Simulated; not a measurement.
**C16H8: a spread of methods and bases**

How do the results and run time of C16H8 respond when the settings are drawn wide?

The runs use an electronic-structure code, Gaussian basis; the settings change from run to run.

4 further runs of the same task are left out: 4 that didn't finish. Runs told in other sessions of the task aren't counted.

## 1. The molecule

An earlier r2SCAN-D4/def2-SVP relaxation fixed the geometry.

SMILES `C1#CC=CC#CC=CC#CC=CC#CC=C1`, 24 atoms, charge 0, spin multiplicity 1.

Atoms are counted from 1 here; the program's logs count them from 0.

Bond lengths: C1–C2 1.229 Å, C1–C16 1.405 Å, C2–C3 1.405 Å, C3–C4 1.367 Å, C3–H17 1.098 Å, C4–C5 1.405 Å, C4–H18 1.098 Å, C5–C6 1.229 Å, C6–C7 1.405 Å, C7–C8 1.367 Å, C7–H19 1.098 Å, C8–C9 1.405 Å, C8–H20 1.098 Å, C9–C10 1.229 Å, C10–C11 1.405 Å, C11–C12 1.367 Å, C11–H21 1.097 Å, C12–C13 1.405 Å and more. Angles: C2–C1–C16 176.8°, C1–C2–C3 176.8°, C2–C3–C4 125.7°, C2–C3–H17 116.6°, C4–C3–H17 117.6°, C3–C4–C5 125.7°, C3–C4–H18 117.6°, C5–C4–H18 116.6°, C4–C5–C6 176.8°, C5–C6–C7 176.8°, C6–C7–C8 125.7°, C6–C7–H19 116.6°, C8–C7–H19 117.6°, C7–C8–C9 125.7°, C7–C8–H20 117.6°, C9–C8–H20 116.6°, C8–C9–C10 176.8°, C9–C10–C11 176.8° and more.

## 2. RPBE/aug-cc-pVDZ

Options: D4 dispersion.

in.yaml

```yaml
crystal:
  periodic: [false, false, false]
  atoms:
    - {symbol: C, position_ang: [2.586904, -0.297525, -0.860072]}
    - {symbol: C, position_ang: [2.244364, -1.451780, -0.612790]}
    - {symbol: C, position_ang: [1.910314, -2.796512, -0.377965]}
    - {symbol: C, position_ang: [0.941243, -3.240021, 0.478313]}
    - {symbol: C, position_ang: [0.112637, -2.427401, 1.270823]}
    - {symbol: C, position_ang: [-0.639446, -1.774106, 1.990806]}
    - {symbol: C, position_ang: [-1.482471, -1.076937, 2.872996]}
    - {symbol: C, position_ang: [-2.260869, -0.000627, 2.549497]}
    - {symbol: C, position_ang: [-2.351835, 0.593462, 1.279148]}
    - {symbol: C, position_ang: [-2.479209, 1.155872, 0.193664]}
    - {symbol: C, position_ang: [-2.702970, 1.798051, -1.036182]}
    - {symbol: C, position_ang: [-1.733947, 2.241492, -1.892532]}
    - {symbol: C, position_ang: [-0.347630, 2.131352, -1.690035]}
    - {symbol: C, position_ang: [0.874261, 2.069863, -1.571723]}
    - {symbol: C, position_ang: [2.275059, 2.075368, -1.458802]}
    - {symbol: C, position_ang: [3.053627, 0.999169, -1.135344]}
    - {symbol: H, position_ang: [2.499026, -3.550974, -0.915286]}
    - {symbol: H, position_ang: [0.808230, -4.324796, 0.578713]}
    - {symbol: H, position_ang: [-1.532242, -1.449648, 3.904072]}
    - {symbol: H, position_ang: [-2.890304, 0.428281, 3.339660]}
    - {symbol: H, position_ang: [-3.749336, 1.976082, -1.315328]}
    - {symbol: H, position_ang: [-2.058628, 2.749762, -2.809454]}
    - {symbol: H, position_ang: [2.782397, 3.024644, -1.673249]}
    - {symbol: H, position_ang: [4.140814, 1.146928, -1.108950]}
basis:
  gaussian: {orbitals: aug-cc-pVDZ}
hamiltonian: {xc: {name: RPBE}, dispersion: d4}
output: {forces: true}
```

The run is started by

```bash
> dft run in.yaml --threads 4 --pin off --events-out ev --progress --plain --max-ram 6963MiB
```

Output, cut to the lines that bear on the results:

```text
Functional definition: RPBE
  name "RPBE"
  cite "Hammer, Hansen & Nørskov, Phys. Rev. B 59, 7413 (1999) doi:10.1103/PhysRevB.59.7413"
  cite "Perdew, Burke & Ernzerhof, Phys. Rev. Lett. 77, 3865 (1996) doi:10.1103/PhysRevLett.77.3865"
[...]
4112 factors; their error is unknown
[...]
mean field -16717.91599191 eV, -614.3720808923 hartree, gradient 2.3e-5 eV, S^2 0.000000; 0 other end points of the search recorded, 0 dependent functions left out
[...]
reference -16717.91614811 eV, -614.3720866325 hartree; 52, 52 occupied and 388, 388 virtual orbitals, 4112 factors
Total energy: -16720.47938046 eV, -614.4662836839 hartree
Atom 0 at     2.586904    -0.297525    -0.860072 Å, force     0.131085     0.541586    -0.116477 eV/Å
Atom 1 at     2.244364    -1.451780    -0.612790 Å, force    -0.179461    -0.524368     0.131146 eV/Å
Atom 2 at     1.910314    -2.796512    -0.377965 Å, force     0.200500    -0.078491    -0.187374 eV/Å
Atom 3 at     0.941243    -3.240021     0.478313 Å, force    -0.131042    -0.230427     0.105493 eV/Å
Atom 4 at     0.112637    -2.427401     1.270823 Å, force     0.358042    -0.277816    -0.343718 eV/Å
Atom 5 at    -0.639446    -1.774106     1.990806 Å, force    -0.352695     0.319586     0.310986 eV/Å
Atom 6 at    -1.482471    -1.076937     2.872996 Å, force     0.080117    -0.175892     0.210139 eV/Å
Atom 7 at    -2.260869    -0.000627     2.549497 Å, force    -0.186247     0.192237     0.099307 eV/Å
Atom 8 at    -2.351835     0.593462     1.279148 Å, force     0.078864    -0.276638     0.490216 eV/Å
Atom 9 at    -2.479209     1.155872     0.193664 Å, force    -0.030676     0.259112    -0.504577 eV/Å
Atom 10 at    -2.702970     1.798051    -1.036182 Å, force    -0.281328    -0.022945     0.043079 eV/Å
Atom 11 at    -1.733947     2.241492    -1.892532 Å, force     0.050533     0.128760    -0.249894 eV/Å
Atom 12 at    -0.347630     2.131352    -1.690035 Å, force    -0.567705     0.013634    -0.030646 eV/Å
Atom 13 at     0.874261     2.069863    -1.571723 Å, force     0.562555    -0.055482     0.063241 eV/Å
Atom 14 at     2.275059     2.075368    -1.458802 Å, force     0.000578     0.277707    -0.065909 eV/Å
Atom 15 at     3.053627     0.999169    -1.135344 Å, force     0.266879    -0.090544     0.044974 eV/Å
Atom 16 at     2.499026    -3.550974    -0.915286 Å, force     0.066912    -0.085973    -0.062085 eV/Å
Atom 17 at     0.808230    -4.324796     0.578713 Å, force    -0.015957    -0.123867     0.011131 eV/Å
Atom 18 at    -1.532242    -1.449648     3.904072 Å, force    -0.004821    -0.042350     0.117954 eV/Å
Atom 19 at    -2.890304     0.428281     3.339660 Å, force    -0.071545     0.049666     0.090241 eV/Å
Atom 20 at    -3.749336     1.976082    -1.315328 Å, force    -0.119849     0.019451    -0.031898 eV/Å
Atom 21 at    -2.058628     2.749762    -2.809454 Å, force    -0.036701     0.057501    -0.105326 eV/Å
Atom 22 at     2.782397     3.024644    -1.673249 Å, force     0.057700     0.108841    -0.023916 eV/Å
Atom 23 at     4.140814     1.146928    -1.108950 Å, force     0.124261     0.016711     0.003913 eV/Å
Dipole moment:    -0.000019     0.000058     0.000025 e Å
```

It took 26 s on 4 threads of Arm Neoverse V2, shared host; peak memory 1.5 GiB.

Largest force 0.570 eV/Å, dipole 0.00 D.

## 3. SVWN5/6-31++G**

Options: relativity set to scalar.

Changes to in.yaml since step 2:

```diff
@@ -28,4 +28,5 @@
 basis:
-  gaussian: {orbitals: aug-cc-pVDZ}
-hamiltonian: {xc: {name: RPBE}, dispersion: d4}
+  gaussian: {orbitals: "6-31++G**"}
+hamiltonian: {xc: {name: SVWN5}, pseudopotentials: {relativity: scalar}}
+scf: {omitted_lower_state_checks: [starts]}
 output: {forces: true}
```

Same command.

Output, cut to the lines that bear on the results:

```text
Functional definition: SVWN5
  name "SVWN5"
  cite "Dirac, Proc. Camb. Phil. Soc. 26, 376 (1930) doi:10.1017/S0305004100016108"
  cite "Slater, Phys. Rev. 81, 385 (1951) doi:10.1103/PhysRev.81.385"
  cite "Vosko, Wilk & Nusair, Can. J. Phys. 58, 1200 (1980) doi:10.1139/p80-159"
[...]
3504 factors; their error is unknown
[...]
a density is far from that of the atoms, so the factors are made again for it
3224 factors; integrals over basis functions are off by at most 1.1e-3 eV
mean field -16567.74699941 eV, -608.8534722061 hartree, gradient 1.5e-5 eV, S^2 0.000000; 0 other end points of the search recorded, 5 dependent functions left out
[...]
reference -16567.74712815 eV, -608.8534769373 hartree; 52, 52 occupied and 295, 295 virtual orbitals, 3224 factors
Total energy: -16567.74712815 eV, -608.8534769373 hartree
Relativity: scalar
[...]
Atom 15 at     3.053627     0.999169    -1.135344 Å, force    -0.316386    -0.220906     0.030690 eV/Å
Atom 16 at     2.499026    -3.550974    -0.915286 Å, force     0.049919    -0.067734    -0.046209 eV/Å
Atom 17 at     0.808230    -4.324796     0.578713 Å, force    -0.010162    -0.095200     0.006871 eV/Å
Atom 18 at    -1.532242    -1.449648     3.904072 Å, force    -0.005547    -0.030606     0.090842 eV/Å
Atom 19 at    -2.890304     0.428281     3.339660 Å, force    -0.053965     0.036098     0.070738 eV/Å
Atom 20 at    -3.749336     1.976082    -1.315328 Å, force    -0.090961     0.016193    -0.026570 eV/Å
Atom 21 at    -2.058628     2.749762    -2.809454 Å, force    -0.030614     0.043810    -0.079849 eV/Å
Atom 22 at     2.782397     3.024644    -1.673249 Å, force     0.046534     0.082118    -0.018020 eV/Å
Atom 23 at     4.140814     1.146928    -1.108950 Å, force     0.094788     0.015300     0.002201 eV/Å
Dipole moment:    -0.000017     0.000062     0.000030 e Å
Checks for a lower state left out: starts
```

Wall time 21 s (4 threads of Arm Neoverse V2, shared host); peak memory 1.3 GiB.

Largest force 0.553 eV/Å, dipole 0.00 D.

## 4. PBE0/6-31G

Options: density fitting with def2-universal-jkfit, D3(BJ) dispersion.

Changes to in.yaml since step 3:

```diff
@@ -28,4 +28,4 @@
 basis:
-  gaussian: {orbitals: "6-31++G**"}
-hamiltonian: {xc: {name: SVWN5}, pseudopotentials: {relativity: scalar}}
+  gaussian: {orbitals: 6-31G, fitting: {mean_field: def2-universal-jkfit}}
+hamiltonian: {xc: {name: PBE0}, dispersion: d3bj}
 scf: {omitted_lower_state_checks: [starts]}
```

Same command.

Output, cut to the lines that bear on the results:

```text
Functional definition: PBE0
  name "PBE0"
  cite "Adamo & Barone, J. Chem. Phys. 110, 6158 (1999) doi:10.1063/1.478522"
  cite "Perdew, Burke & Ernzerhof, Phys. Rev. Lett. 77, 3865 (1996) doi:10.1103/PhysRevLett.77.3865"
  parent pbe
[...]
1344 factors; integrals over basis functions are off by at most 3.6e-2 eV
[...]
mean field -16689.71120744 eV, -613.3355741809 hartree, gradient 2.0e-5 eV, S^2 0.000000; 0 other end points of the search recorded, 0 dependent functions left out
[...]
reference -16689.71123896 eV, -613.3355753392 hartree; 52, 52 occupied and 108, 108 virtual orbitals, 1344 factors
Total energy: -16690.36934698 eV, -613.3597603628 hartree
Atom 0 at     2.586904    -0.297525    -0.860072 Å, force    -0.183504    -0.632259     0.149846 eV/Å
Atom 1 at     2.244364    -1.451780    -0.612790 Å, force     0.183035     0.632132    -0.149779 eV/Å
[...]
Atom 15 at     3.053627     0.999169    -1.135344 Å, force     0.070671     0.495456    -0.134602 eV/Å
Atom 16 at     2.499026    -3.550974    -0.915286 Å, force    -0.183606     0.217917     0.157246 eV/Å
Atom 17 at     0.808230    -4.324796     0.578713 Å, force     0.040260     0.320412    -0.040571 eV/Å
Atom 18 at    -1.532242    -1.449648     3.904072 Å, force     0.015143     0.120726    -0.301834 eV/Å
Atom 19 at    -2.890304     0.428281     3.339660 Å, force     0.194756    -0.127966    -0.227166 eV/Å
Atom 20 at    -3.749336     1.976082    -1.315328 Å, force     0.312170    -0.055862     0.072575 eV/Å
Atom 21 at    -2.058628     2.749762    -2.809454 Å, force     0.088608    -0.158152     0.270199 eV/Å
Atom 22 at     2.782397     3.024644    -1.673249 Å, force    -0.143694    -0.282887     0.072007 eV/Å
Atom 23 at     4.140814     1.146928    -1.108950 Å, force    -0.323589    -0.034374    -0.002493 eV/Å
Dipole moment:    -0.000012     0.000054     0.000028 e Å
Checks for a lower state left out: starts
```

Wall time 3.9 s (4 threads of Arm Neoverse V2, shared host).

Largest force 0.676 eV/Å, dipole 0.00 D.

## 5. rPW86-PBE/def2-mTZVP

Changes to in.yaml since step 4:

```diff
@@ -28,5 +28,4 @@
 basis:
-  gaussian: {orbitals: 6-31G, fitting: {mean_field: def2-universal-jkfit}}
-hamiltonian: {xc: {name: PBE0}, dispersion: d3bj}
+  gaussian: {orbitals: def2-mTZVP}
+hamiltonian: {xc: {name: rPW86-PBE}}
 scf: {omitted_lower_state_checks: [starts]}
-output: {forces: true}
```

Same command.

Output:

```text
Functional definition: rPW86-PBE
  name "rPW86-PBE"
  cite "Murray, Lee & Langreth, J. Chem. Theory Comput. 5, 2754 (2009) doi:10.1021/ct900365q"
  cite "Perdew, Burke & Ernzerhof, Phys. Rev. Lett. 77, 3865 (1996) doi:10.1103/PhysRevLett.77.3865"
  parent pbe
  exchange = rpw86_x
  correlation = pbe_c
these checks for a lower state are left out or cut short: starts
3296 factors; their error is unknown
mean field evaluation 1: about -16728.6201 eV, gradient 1.1e2 eV
mean field evaluation 2: about -16717.7199 eV, gradient 1.2e2 eV
mean field evaluation 4: about -16757.6805 eV, gradient 8.6e0 eV
mean field evaluation 8: about -16757.8621 eV, gradient 1.1e-1 eV
mean field evaluation 16: about -16757.7667 eV, gradient 4.0e-3 eV
mean field -16757.76666975 eV, -615.8365662912 hartree, gradient 1.9e-5 eV, S^2 0.000000; 0 other end points of the search recorded, 0 dependent functions left out
reference -16757.76684908 eV, -615.8365728815 hartree; 52, 52 occupied and 276, 276 virtual orbitals, 3296 factors
Total energy: -16757.76684908 eV, -615.8365728815 hartree
Checks for a lower state left out: starts
```

It took 19 s on 4 threads of Arm Neoverse V2, shared host; peak memory 0.91 GiB.

## 6. The runs in one table

```
               level  charge  multiplicity  geometry  functions  energy (eV)   time
    RPBE/aug-cc-pVDZ       0             1   relaxed        440   -16720.479   26 s
     SVWN5/6-31++G**       0             1   relaxed        347   -16567.747   21 s
          PBE0/6-31G       0             1   relaxed        160   -16690.369  3.9 s
rPW86-PBE/def2-mTZVP       0             1   relaxed        328   -16757.767   19 s
```

## 7. Outcome

| quantity | value |
| --- | --- |
| runs | 4 |
| quickest | PBE0/6-31G, 3.9 s |
| slowest | RPBE/aug-cc-pVDZ, 26 s |
| spread of total energies, same state and geometry | 190.0 eV |
| dipole, same state and geometry | 0.00 to 0.00 D |

Run time spans a factor of 7, from PBE0/6-31G to RPBE/aug-cc-pVDZ. The jobs differ in tasks and options as well as level. Total energies at one charge and spin differ by 190 eV between levels, so only differences within one level mean anything. At the r2SCAN-D4/def2-SVP geometry and in the same state, the sound runs without point charges leave forces up to 0.68 eV/Å (PBE0/6-31G).
